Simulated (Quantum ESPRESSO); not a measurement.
HfWC2 under changes of volume

One of the cells (11.386 Å³/atom); the others are scaled copies at fixed shape and fractional positions:

```
CELL_PARAMETERS angstrom
1.58808 0.91688 5.21307
-1.58808 0.91688 5.21307
0.00000 -1.83376 5.21307
ATOMIC_POSITIONS crystal
W 0.50000 0.50000 0.50000
Hf 0.00000 0.00000 0.00000
C 0.75425 0.75425 0.75425
C 0.24575 0.24575 0.24575
```

The cell comes from a database or a generator and needn't be the stable form of this composition.

| Quantity | Value |
| --- | --- |
| Program | Quantum ESPRESSO 7.5 |
| Functional | LDA |
| Potentials or basis | GBRV 1.5 LDA |
| Cutoff | 762 eV |
| Density cutoff | 6095 eV |
| k mesh | 10 × 10 × 10 |
| Occupations | fermi-dirac, width 0.05 eV |
| Spin | no spin polarisation |

```csv
volume (Å³/atom),energy over the lowest point (meV/atom),pressure (GPa)
10.703,3.52,6.2
10.930,0.00,-1.2
11.158,6.36,-7.7
11.386,?,?
11.614,44.79,-18.9
11.841,75.10,-23.7
12.069,111.82,-27.9
```

Q: What does the run at 11.386 Å³/atom give?

A: Energy over the lowest point 21.60 meV/atom; pressure -13.7 GPa.

Worked out: A Birch-Murnaghan fit of order 3 (a polynomial in V^(-2/3)) to the other rows has its minimum at 10.89 Å³/atom with B0 = V·E''(V) = 338 GPa and B' = 4.2 at fixed shape and positions, which overstates the stiffness. It gives 21.60 meV/atom at 11.386 Å³/atom, against the run's 21.60, and -dE/dV = -13.6 GPa, against -13.7.

Energies are extrapolated to zero smearing.

Timing: 7 timed runs behind this (LDA single point; inputs of 4 atoms) took 2.2 to 3.2 min of wall time each (median 2.4 min), on 2 MPI ranks of Arm Neoverse V2. Launch command: `OMP_NUM_THREADS=1 mpirun -n 2 pw.x -nk 2 -in pw.in > pw.out`. The hosts were shared, so the times are rough.
